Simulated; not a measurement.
**Mn3ZnC (Pm-3m): seeking the equilibrium cell**

Where does the pressure of Mn3ZnC (Pm-3m) vanish?

Program: an electronic-structure code. Level of theory: DFT PBE, scalar-relativistic, plane waves, PAW. These are calculated values, not measurements.

These runs use a low cutoff (300 eV) and a coarse mesh on purpose, to show what cheap settings give: their numbers aren't properties of the material.

**1. The starting structure**

The structure is cubic, space group Pm-3m (No. 221). Conventional cell: a = 3.876 Å, b = 3.876 Å, c = 3.876 Å, α = 90.00°, β = 90.00°, γ = 90.00°. Mn (site symmetry 4/mmm) has 2 C at 1.94 Å as nearest neighbours. Zn (site symmetry m-3m) has 12 Mn at 2.74 Å as nearest neighbours. C (site symmetry m-3m) has 6 Mn at 1.94 Å as nearest neighbours.

Structure file:

```
Mn Zn C
1.0
     3.87554    0.00000    0.00000
     0.00000    3.87554    0.00000
     0.00000    0.00000    3.87554
Mn Zn C
3 1 1
Cartesian
  0.0000 1.9378 1.9378
  1.9378 1.9378 0.0000
  1.9378 0.0000 1.9378
  0.0000 0.0000 0.0000
  1.9378 1.9378 1.9378
```

The moments start at Mn 3.50 μB.

**2. First run, at the start cell**

input.yaml reads:

```yaml
crystal:
  lattice:
    - [3.875537, 0.0, 0.0]
    - [0.0, 3.875537, 0.0]
    - [0.0, 0.0, 3.875537]
  atoms:
    - { symbol: Mn, position: [0.0, 0.5, 0.5], spin: 3.5 }
    - { symbol: Mn, position: [0.5, 0.5, 0.0], spin: 3.5 }
    - { symbol: Mn, position: [0.5, 0.0, 0.5], spin: 3.5 }
    - { symbol: Zn, position: [0.0, 0.0, 0.0] }
    - { symbol: C, position: [0.5, 0.5, 0.5] }
basis:
  ecutwfc: 300
  ecutrho_ratio: 4
kpoints:
  mp_grid: { grid: [4, 4, 4] }
hamiltonian:
  xc: pbe
scf:
  occupations: { method: gaussian, width: 0.05 }
output:
  forces: true
  stress: true
  eigenvalues: true
  populations: true
magnetization:
  spin_polarized: true
```

Command:

```console
> dft run input.yaml --threads 1 --pin off --max-ram 2560MiB --backend cpu --events-out ev --progress --plain --runs-dir out
```

Standard output (excerpt; [...] marks lines left out):

```text
Warning: basis.ecutwfc = 300 eV is below the records' recommended 420 eV, and the density's cutoff is lower with it unless basis.ecutrho_ratio is high enough to keep the records' density cutoff: compare with a run at a higher cutoff
Warning: basis.ecutrho_ratio = 4 (ecutrho = 1200 eV) is below the records' recommended 1680 eV
Warning: RAYON_NUM_THREADS=1 ignored (pool sized by the plan → 1); use --threads N
[...]
Pseudopotentials: kind: paw
Pseudopotential: Mn, paw, valence charge 15, recommended cutoff 420 eV (normal), Mn.paw
Pseudopotential: Zn, paw, valence charge 12, recommended cutoff 420 eV (normal), Zn.paw
Pseudopotential: C, paw, valence charge 4, recommended cutoff 420 eV (normal), C.paw
Functional definition: PBE
[...]
Crystal: 5 atoms, lattice volume = 58.210 Å³
Basis set: ecut = 300 eV, 691 PW (Γ), exchange–correlation on 48×48×48 points (8 copies of the dense FFT grid, shifted against one another)
Bands: 43, of which v1, the nominal top of the filled ones, is band 31 counted from 1 (30 counted from 0)
Symmetry: 48 space group operations
Space group: Pm-3m (ITA 221), of the structure as read, at distance tolerance 3.9e-5 Å
Magnetic group: BNS 221.92 (UNI 1594), of the structure as read, at distance tolerance 3.9e-5 Å
k-points: 10 of 64
[...]
Starting moments: Σ|m| = 10.5 μB on 3 of 5 sites
[...]
SCF iter   1: F=—  HF=-15266.565219 eV  |F-HF|=—  |Δ(HF+E_count)|=         —  Δρ=1.08e-1 (↑1.08e-1 ↓7.03e-2)  dr2=6.90e0  dr2_m=3.24e0  M=6.906 μB ∫|m|=7.391 μB  β_m=0.30  ethr=3.10e-3  ⟨swp⟩=5.8  Hψ=2832  notcnv=0  defer=2
[...]
spin=Collinear: Resta preconditioning applied to the charge; magnetization (m = ρ↑ − ρ↓) channel mixes plain (no charge-response kernel on spin).
[...]
SCF iter  12: F=-15265.839530 eV  HF=-15265.839530 eV  |F-HF|=4.35e-9  |Δ(HF+E_count)|=   2.86e-8  Δρ=1.74e-6 (↑1.22e-6 ↓1.74e-6)  dr2=5.68e-9  dr2_m=2.36e-10  M=7.058 μB ∫|m|=7.863 μB  ethr=4.80e-11  ⟨swp⟩=7.3  Hψ=3018  notcnv=0
[...]
SCF converged after 12 iterations
Magnetization: 7.0580 μB (34.0290 up, 26.9710 down)
Absolute magnetization: 7.8611 μB (∫|ρ↑−ρ↓|, with the PAW one-centre terms)
Spin contamination: 0.1533 ħ² per cell (⟨S²⟩ above its minimum at these occupations)
Per-site moments (μB) at R_I (Å): [(2.133166032235427, 0.79932950625), (2.1331660322354264, 0.79932950625), (2.1331660322354242, 0.79932950625), (-0.07796288405624922, 1.1304226285437398), (-0.18024909126567734, 0.79932950625)]
Free energy (F): -15265.839530 eV
[...]
E sigma→0 (E₀):  -15265.837896 eV
Entropy (-TS):   -0.003267 eV (-0.653 meV/atom)
Fermi energy:    15.188992 eV
[...]
--- Forces (eV/Å), atoms counted from 1 ---
  atom   1  Mn     0.00000000    -0.00000000     0.00000000
  atom   2  Mn     0.00000000     0.00000000    -0.00000000
  atom   3  Mn     0.00000000    -0.00000000     0.00000000
  atom   4  Zn    -0.00000000    -0.00000000    -0.00000000
  atom   5  C      0.00000000    -0.00000000     0.00000000
[...]
--- Stress (GPa, compression-positive) ---
       -1.532455       0.000000       0.000000
        0.000000      -1.532455      -0.000000
        0.000000      -0.000000      -1.532455
  P = ⅓ Tr σ = -1.5325 GPa (-15.325 kbar)
--- Band table (eV; the first three rows and the last of 20) ---
[...]
--- Löwdin populations: 5 sites ---
  site symbol       q [e]    m [muB]
     0     Mn     14.7052     2.5187
     1     Mn     14.7052     2.5187
     2     Mn     14.7052     2.5187
     3     Zn     11.0914    -0.0261
     4      C      4.8448    -0.2985
  spilling = 0.015542 (of n_electrons = 61.000000)
```

Run time: 11 s. Hardware: 1 thread of Intel Xeon at 2.50GHz (Skylake/Cascade Lake), shared host; peak memory 0.38 GiB.

In short: volume 11.642 Å³/atom, pressure -1.53 GPa, a metal on this mesh, moments in the atoms' spheres Mn 2.13; Zn -0.08; C -0.18 μB.

**3. Next volume, run 2**

input.yaml reads:

```yaml
crystal:
  lattice:
    - [3.8622938256, 0.0, 0.0]
    - [0.0, 3.8622938256, 0.0]
    - [0.0, 0.0, 3.8622938256]
  atoms:
    - { symbol: Mn, position: [0.0, 0.5, 0.5], spin: 2.35 }
    - { symbol: Mn, position: [0.5, 0.5, 0.0], spin: 2.35 }
    - { symbol: Mn, position: [0.5, 0.0, 0.5], spin: 2.35 }
    - { symbol: Zn, position: [0.0, 0.0, 0.0] }
    - { symbol: C, position: [0.5, 0.5, 0.5] }
basis:
  ecutwfc: 300
  ecutrho_ratio: 4
kpoints:
  mp_grid: { grid: [4, 4, 4] }
hamiltonian:
  xc: pbe
scf:
  occupations: { method: gaussian, width: 0.05 }
output:
  forces: true
  stress: true
  eigenvalues: true
  populations: true
magnetization:
  spin_polarized: true
```

Command:

```console
> dft run input.yaml --threads 1 --pin off --max-ram 2560MiB --backend cpu --events-out ev --progress --plain --runs-dir out
```

Standard output (excerpt; [...] marks lines left out):

```text
Warning: basis.ecutwfc = 300 eV is below the records' recommended 420 eV, and the density's cutoff is lower with it unless basis.ecutrho_ratio is high enough to keep the records' density cutoff: compare with a run at a higher cutoff
Warning: basis.ecutrho_ratio = 4 (ecutrho = 1200 eV) is below the records' recommended 1680 eV
Warning: RAYON_NUM_THREADS=1 ignored (pool sized by the plan → 1); use --threads N
[...]
[... 5 set-up lines as earlier in the session ...]
[...]
Crystal: 5 atoms, lattice volume = 57.615 Å³
Basis set: ecut = 300 eV, 691 PW (Γ), exchange–correlation on 48×48×48 points (8 copies of the dense FFT grid, shifted against one another)
Bands: 41, of which v1, the nominal top of the filled ones, is band 31 counted from 1 (30 counted from 0)
[... 1 set-up line as earlier in the session ...]
[...]
Free energy (F): -15265.859450 eV
[...]
E sigma→0 (E₀):  -15265.857252 eV
Entropy (-TS):   -0.004396 eV (-0.879 meV/atom)
Fermi energy:    15.383782 eV
[...]
--- Forces (eV/Å), atoms counted from 1 ---
  atom   1  Mn     0.00000000    -0.00000000    -0.00000000
  atom   2  Mn     0.00000000     0.00000000     0.00000000
  atom   3  Mn     0.00000000    -0.00000000     0.00000000
  atom   4  Zn    -0.00000000     0.00000000     0.00000000
  atom   5  C      0.00000000    -0.00000000     0.00000000
[...]
--- Stress (GPa, compression-positive) ---
       -0.208962       0.000000       0.000000
        0.000000      -0.208962      -0.000000
        0.000000      -0.000000      -0.208962
  P = ⅓ Tr σ = -0.2090 GPa (-2.090 kbar)
--- Band table (eV; the first three rows and the last of 20) ---
[...]
--- Löwdin populations: 5 sites ---
  site symbol       q [e]    m [muB]
     0     Mn     14.7107     2.4761
     1     Mn     14.7107     2.4761
     2     Mn     14.7107     2.4761
     3     Zn     11.0874    -0.0228
     4      C      4.8378    -0.2871
  spilling = 0.015453 (of n_electrons = 61.000000)
```

It took 10 s on 1 thread of Intel Xeon at 2.50GHz (Skylake/Cascade Lake), shared host; peak memory 0.38 GiB.

In short: volume 11.523 Å³/atom, pressure -0.21 GPa, metallic, moments in the atoms' spheres Mn 2.09; Zn -0.07; C -0.17 μB.

**4. Volume adjusted, run 3**

input.yaml reads:

```yaml
crystal:
  lattice:
    - [3.8602617489, 0.0, 0.0]
    - [0.0, 3.8602617489, 0.0]
    - [0.0, 0.0, 3.8602617489]
  atoms:
    - { symbol: Mn, position: [0.0, 0.5, 0.5], spin: 2.3 }
    - { symbol: Mn, position: [0.5, 0.5, 0.0], spin: 2.3 }
    - { symbol: Mn, position: [0.5, 0.0, 0.5], spin: 2.3 }
    - { symbol: Zn, position: [0.0, 0.0, 0.0] }
    - { symbol: C, position: [0.5, 0.5, 0.5] }
basis:
  ecutwfc: 300
  ecutrho_ratio: 4
kpoints:
  mp_grid: { grid: [4, 4, 4] }
hamiltonian:
  xc: pbe
scf:
  occupations: { method: gaussian, width: 0.05 }
output:
  forces: true
  stress: true
  eigenvalues: true
  populations: true
magnetization:
  spin_polarized: true
```

Command:

```console
> dft run input.yaml --threads 1 --pin off --max-ram 2560MiB --backend cpu --events-out ev --progress --plain --runs-dir out
```

Standard output:

```text
Warning: basis.ecutwfc = 300 eV is below the records' recommended 420 eV, and the density's cutoff is lower with it unless basis.ecutrho_ratio is high enough to keep the records' density cutoff: compare with a run at a higher cutoff
Warning: basis.ecutrho_ratio = 4 (ecutrho = 1200 eV) is below the records' recommended 1680 eV
Warning: RAYON_NUM_THREADS=1 ignored (pool sized by the plan → 1); use --threads N
Engine: dft, x86_64-unknown-linux-gnu
[... 5 set-up lines as earlier in the session ...]
  parameter kappa = 0.804
  parameter beta = 0.06672455060314922
  exchange = pbe_x(kappa = kappa, mu = beta*pi^2/3)
  correlation = pbe_c(beta = beta)
Crystal: 5 atoms, lattice volume = 57.524 Å³
Basis set: ecut = 300 eV, 691 PW (Γ), exchange–correlation on 48×48×48 points (8 copies of the dense FFT grid, shifted against one another)
Bands: 41, of which v1, the nominal top of the filled ones, is band 31 counted from 1 (30 counted from 0)
[... 2 set-up lines as earlier in the session ...]
Magnetic group: BNS 221.92 (UNI 1594), of the structure as read, at distance tolerance 3.9e-5 Å
k-points: 10 of 64
Non-local potential: Mn, projectors of the file, l = 0: 3, l = 1: 2, l = 2: 3, l = 3: 1
Non-local potential: Zn, projectors of the file, l = 0: 2, l = 1: 2, l = 2: 3, l = 3: 1
Non-local potential: C, projectors of the file, l = 0: 2, l = 1: 2, l = 2: 1
PAW form: soft (Blöchl's): semilocal exchange-correlation on the pseudo side does not see the compensation charge
PAW one-centre angular grid: Mn, 590 points (default); XC on 64 Gauss nodes
PAW one-centre angular grid: Zn, 590 points (default); XC on 64 Gauss nodes
PAW one-centre angular grid: C, 110 points (default); XC on 64 Gauss nodes
Initial density: superposition of atomic densities (chi_scale 0.1, normalization cell, long waves kept (reshape's long-wave potential 0.01 eV rms))
Starting moments: Σ|m| = 6.9 μB on 3 of 5 sites
Initial wavefunctions: pseudopotential atomic-orbital guess
Functional: x = pbe(κ = 0.804, μ = 0.2195149727645171), c = pbe(β = 0.06672455060314922)
SCF iter   1: F=—  HF=-15266.056900 eV  |F-HF|=—  |Δ(HF+E_count)|=         —  Δρ=5.79e-2 (↑5.79e-2 ↓5.20e-2)  dr2=7.14e0  dr2_m=3.66e-1  M=5.959 μB ∫|m|=6.315 μB  β_m=0.30  ethr=3.10e-3  ⟨swp⟩=5.3  Hψ=2593  notcnv=0
Mixer restart at iter 1: flushing history
preconditioner: auto → Kerker (q_TF=auto, 2.755 Å⁻¹)  [metal: Δε(μ)=0.025 eV  Ē_g=7.523 eV  σ=0.050 eV  W_gap=0.27  n_scr=18 (ndim 8)  ℏωp=29.8 eV  f_vac=0.000  D(μ)=7.05/eV (n_scr^D=92)]
spin=Collinear: Kerker preconditioning applied to the charge; magnetization (m = ρ↑ − ρ↓) channel mixes plain (no charge-response kernel on spin).
SCF iter   2: F=—  HF=-15264.223416 eV  |F-HF|=—  |Δ(HF+E_count)|=    1.83e0  Δρ=3.82e-2 (↑3.82e-2 ↓3.37e-2)  dr2=2.13e0  dr2_m=4.32e-1  M=6.740 μB ∫|m|=7.219 μB  β_m=0.38  ethr=3.10e-3  ⟨swp⟩=2.1  Hψ=1443  notcnv=0  defer=49
preconditioner: auto → Resta (q_TF=auto, 2.755 Å⁻¹)  ε∞=16.7  [insulator: Δε(μ)=0.062 eV  Ē_g=7.520 eV  σ=0.050 eV  W_gap=0.55  n_scr=18 (ndim 8)  ℏωp=29.8 eV  f_vac=0.000  D(μ)=3.19/eV (n_scr^D=26)  ε∞_Penn≈16.7]
spin=Collinear: Resta preconditioning applied to the charge; magnetization (m = ρ↑ − ρ↓) channel mixes plain (no charge-response kernel on spin).
SCF iter   3: F=—  HF=-15264.965326 eV  |F-HF|=—  |Δ(HF+E_count)|=   7.42e-1  Δρ=3.47e-2 (↑3.47e-2 ↓1.69e-2)  dr2=8.37e-1  dr2_m=2.76e-1  M=6.987 μB ∫|m|=7.578 μB  β_m=0.69  ethr=3.10e-3  ⟨swp⟩=2.0  Hψ=1106  notcnv=0  defer=48
SCF iter   4: F=—  HF=-15265.825966 eV  |F-HF|=—  |Δ(HF+E_count)|=   8.61e-1  Δρ=2.06e-2 (↑2.06e-2 ↓8.47e-3)  dr2=2.46e-1  dr2_m=8.11e-2  M=7.015 μB ∫|m|=7.711 μB  β_m=0.76  ethr=1.37e-3  ⟨swp⟩=2.1  Hψ=1191  notcnv=0  defer=48
SCF iter   5: F=—  HF=-15265.878935 eV  |F-HF|=—  |Δ(HF+E_count)|=         —  Δρ=5.39e-3 (↑5.39e-3 ↓3.82e-3)  dr2=2.76e-2  dr2_m=6.82e-3  M=6.960 μB ∫|m|=7.707 μB  β_m=0.76  ethr=4.03e-4  ⟨swp⟩=2.0  Hψ=1487  notcnv=0  defer=49
Mixer restart at iter 5: flushing history
SCF iter   6: F=—  HF=-15265.875988 eV  |F-HF|=—  |Δ(HF+E_count)|=   2.95e-3  Δρ=4.39e-3 (↑4.39e-3 ↓3.62e-3)  dr2=1.49e-2  dr2_m=1.15e-3  M=6.896 μB ∫|m|=7.646 μB  β_m=0.61  ethr=4.52e-5  ⟨swp⟩=2.0  Hψ=1331  notcnv=0  defer=49
SCF iter   7: F=—  HF=-15265.869549 eV  |F-HF|=—  |Δ(HF+E_count)|=   6.44e-3  Δρ=9.14e-4 (↑9.14e-4 ↓8.32e-4)  dr2=1.57e-3  dr2_m=1.49e-4  M=6.927 μB ∫|m|=7.682 μB  β_m=0.80  ethr=2.45e-5  ⟨swp⟩=2.0  Hψ=1487  notcnv=0  defer=49
SCF iter   8: F=—  HF=-15265.869282 eV  |F-HF|=—  |Δ(HF+E_count)|=   2.67e-4  Δρ=4.21e-4 (↑4.21e-4 ↓2.10e-4)  dr2=1.50e-4  dr2_m=8.75e-6  M=6.922 μB ∫|m|=7.682 μB  β_m=0.84  ethr=2.58e-6  ⟨swp⟩=2.4  Hψ=1090  notcnv=0  defer=49
SCF iter   9: F=—  HF=-15265.869294 eV  |F-HF|=—  |Δ(HF+E_count)|=   1.21e-5  Δρ=3.65e-4 (↑3.65e-4 ↓1.53e-4)  dr2=4.80e-5  dr2_m=2.22e-5  M=6.928 μB ∫|m|=7.690 μB  β_m=0.65  ethr=2.46e-7  ⟨swp⟩=2.0  Hψ=1380  notcnv=0  defer=49
SCF iter  10: F=—  HF=-15265.869323 eV  |F-HF|=—  |Δ(HF+E_count)|=   2.91e-5  Δρ=9.01e-5 (↑9.01e-5 ↓4.70e-5)  dr2=4.09e-6  dr2_m=1.46e-6  M=6.926 μB ∫|m|=7.688 μB  β_m=0.82  ethr=7.86e-8  ⟨swp⟩=2.0  Hψ=1153  notcnv=0  defer=49
SCF iter  11: F=—  HF=-15265.869325 eV  |F-HF|=—  |Δ(HF+E_count)|=   1.33e-6  Δρ=1.31e-5 (↑8.73e-6 ↓1.31e-5)  dr2=1.33e-7  dr2_m=7.06e-9  M=6.926 μB ∫|m|=7.688 μB  β_m=0.84  ethr=6.70e-9  ⟨swp⟩=2.1  Hψ=1225  notcnv=0  defer=49
SCF iter  12: F=—  HF=-15265.869325 eV  |F-HF|=—  |Δ(HF+E_count)|=   1.14e-7  Δρ=7.09e-6 (↑5.08e-6 ↓7.09e-6)  dr2=2.28e-8  dr2_m=1.38e-8  M=6.926 μB ∫|m|=7.688 μB  β_m=0.92  ethr=2.18e-10  ⟨swp⟩=2.0  Hψ=1214  notcnv=0  defer=49
SCF iter  13: F=-15265.869325 eV  HF=-15265.869325 eV  |F-HF|=5.64e-10  |Δ(HF+E_count)|=   2.55e-8  Δρ=1.39e-6 (↑1.11e-6 ↓1.39e-6)  dr2=9.07e-10  dr2_m=5.99e-10  M=6.926 μB ∫|m|=7.688 μB  ethr=3.74e-11  ⟨swp⟩=7.3  Hψ=3043  notcnv=0
SCF 1 converged in 13 iterations: F = -15265.869325 eV  dr2 = 9.07e-10
SCF converged after 13 iterations
Magnetization: 6.9258 μB (33.9629 up, 27.0371 down)
Absolute magnetization: 7.6870 μB (∫|ρ↑−ρ↓|, with the PAW one-centre terms)
Spin contamination: 0.1432 ħ² per cell (⟨S²⟩ above its minimum at these occupations)
Per-site moments (μB) at R_I (Å): [(2.0836957605443, 0.7961789857106251), (2.0836957605443, 0.7961789857106251), (2.0836957605442996, 0.7961789857106251), (-0.0714015746588397, 1.1259671196684204), (-0.17220571585558136, 0.7961789857106251)]
Free energy (F): -15265.869325 eV
Harris-Foulkes:  -15265.869325 eV  (|F-HF|=5.64e-10)
Internal energy: -15265.864734 eV  (E = F + TS)
E sigma→0 (E₀):  -15265.867029 eV
Entropy (-TS):   -0.004591 eV (-0.918 meV/atom)
Fermi energy:    15.413562 eV
--- Per-component energies (eV) ---
  E_band       = -561.976929
  E_kinetic    = 1142.259835
  E_local      = -7093.309951  (includes V_loc(G=0)·N_el)
  E_nonlocal   = 1374.120840
  E_hartree    = 2942.367214
  E_xc         = -529.509347
  E_vxc        = -552.403763  (∫ρ·V_xc dr)
  E_paw        = -5834.956775  (= ΣΔE_a)
  E_vpaw       = -1317.378759  (= ΣTr[D̂ρ^β])
  E_aug_tail   = 0.000526  (compensation charges beyond the density's cutoff)
  E_ewald      = -7266.837075
  E_smearing   = -0.004591  (= −TS)
  E_closure    = -0.000000  (closes the sum)
  Σ components = -15265.869325   (vs F -15265.869325, Δ=0.00e0)
--- Forces (eV/Å), atoms counted from 1 ---
  atom   1  Mn     0.00000000     0.00000000     0.00000000
  atom   2  Mn     0.00000000     0.00000000     0.00000000
  atom   3  Mn     0.00000000    -0.00000000    -0.00000000
  atom   4  Zn    -0.00000000     0.00000000    -0.00000000
  atom   5  C     -0.00000000    -0.00000000     0.00000000
  max |Σ_I F_I| component: 2.11e-28 eV/Å
--- Stress (GPa, compression-positive) ---
       -0.096000      -0.000000      -0.000000
        0.000000      -0.096000       0.000000
        0.000000       0.000000      -0.096000
  P = ⅓ Tr σ = -0.0960 GPa (-0.960 kbar)
--- Band table (eV; the first three rows and the last of 20) ---
  k-point 0 ↑: bands = ["-65.0498", "-65.0017", "-65.0017", "-33.8942", "-33.8942", "-33.8942", "-33.7161", "-33.7161", "-33.7161", "-33.6784", "-33.6784", "-33.6784", "2.0095", "8.1000", "8.2165", "8.2165", "8.3428", "8.3428", "8.3428", "12.0064", "12.0064", "12.0064", "12.4473", "12.4473", "12.4473", "12.5208", "12.5208", "14.1534", "14.1534", "14.1534", "14.2619", "14.2619", "15.2620", "15.4138", "15.4138", "15.4138", "19.0196", "19.6446", "19.6446", "19.6446", "22.2958"]
  k-point 1 ↑: bands = ["-65.0436", "-65.0078", "-65.0016", "-33.8788", "-33.8788", "-33.8661", "-33.7226", "-33.7226", "-33.7189", "-33.7062", "-33.6866", "-33.6866", "2.4082", "8.1781", "8.2715", "8.3638", "8.3638", "8.3683", "8.5416", "10.7080", "11.5930", "11.5930", "12.0638", "12.2527", "12.4714", "12.4714", "12.8349", "14.0402", "14.1577", "14.1577", "14.1750", "14.2464", "14.9579", "15.4180", "15.8514", "15.8514", "18.8012", "19.5820", "20.2535", "20.2535", "22.4566"]
  k-point 2 ↑: bands = ["-65.0337", "-65.0178", "-65.0016", "-33.8629", "-33.8629", "-33.8216", "-33.7483", "-33.7337", "-33.7337", "-33.7210", "-33.6928", "-33.6928", "2.9130", "7.9472", "8.3239", "8.3783", "8.3783", "8.3931", "8.7622", "10.8057", "10.8779", "11.3295", "11.3295", "12.1302", "12.3705", "12.3705", "13.3491", "13.7165", "13.9160", "14.1269", "14.1269", "14.1777", "14.5441", "15.4155", "16.3534", "16.3534", "19.0326", "19.4826", "20.8544", "20.8544", "22.8575"]
  k-point 9 ↓: bands = ["-62.4083", "-62.4083", "-62.4083", "-31.8379", "-31.5012", "-31.5012", "-31.1051", "-31.1051", "-31.1051", "-30.9210", "-30.9210", "-30.9210", "4.7018", "8.0361", "8.0361", "8.0361", "8.5640", "8.5640", "9.4085", "9.4085", "9.4085", "10.9184", "14.2591", "14.2591", "14.2591", "15.3885", "15.3885", "15.3885", "15.4236", "15.4236", "15.4236", "17.1446", "17.1446", "17.6035", "17.6035", "17.6035", "19.7351", "19.7351", "19.7351", "19.7859", "26.8902"]
--- Löwdin populations: 5 sites ---
  site symbol       q [e]    m [muB]
     0     Mn     14.7116     2.4654
     1     Mn     14.7116     2.4654
     2     Mn     14.7116     2.4654
     3     Zn     11.0867    -0.0222
     4      C      4.8368    -0.2847
  spilling = 0.015438 (of n_electrons = 61.000000)
```

It took 11 s on 1 thread of Intel Xeon at 2.50GHz (Skylake/Cascade Lake), shared host; peak memory 0.39 GiB.

In short: volume 11.505 Å³/atom, pressure -0.10 GPa, no gap, moments in the atoms' spheres Mn 2.08; Zn -0.07; C -0.17 μB.

**5. The runs together**

```
run  functional  volume (Å³/atom)  pressure (GPa)  energy from the first of its functional (meV/atom)  k mesh
  1         PBE            11.642           -1.53                                                 0.0   4×4×4
  2         PBE            11.523           -0.21                                                -3.9   4×4×4
  3         PBE            11.505           -0.10                                                -5.8   4×4×4
```

**6. Results**

| quantity | value |
| --- | --- |
| volume | 11.505 Å³/atom |
| pressure | -0.10 GPa |
| conventional cell | a = 3.860 Å, b = 3.860 Å, c = 3.860 Å, α = 90.00°, β = 90.00°, γ = 90.00° |
| gap on the mesh | none (metal) |
| moments in the spheres | Mn 2.08; Zn -0.07; C -0.17 μB |

The volume went from 11.64 to 11.50 Å³/atom (-1.2 %), where 0.10 GPa is left. Only the order of the starting moments is followed; others weren't tried in this session.

These runs use a low cutoff (300 eV) and a coarse mesh on purpose, to show what cheap settings give: their numbers aren't properties of the material.
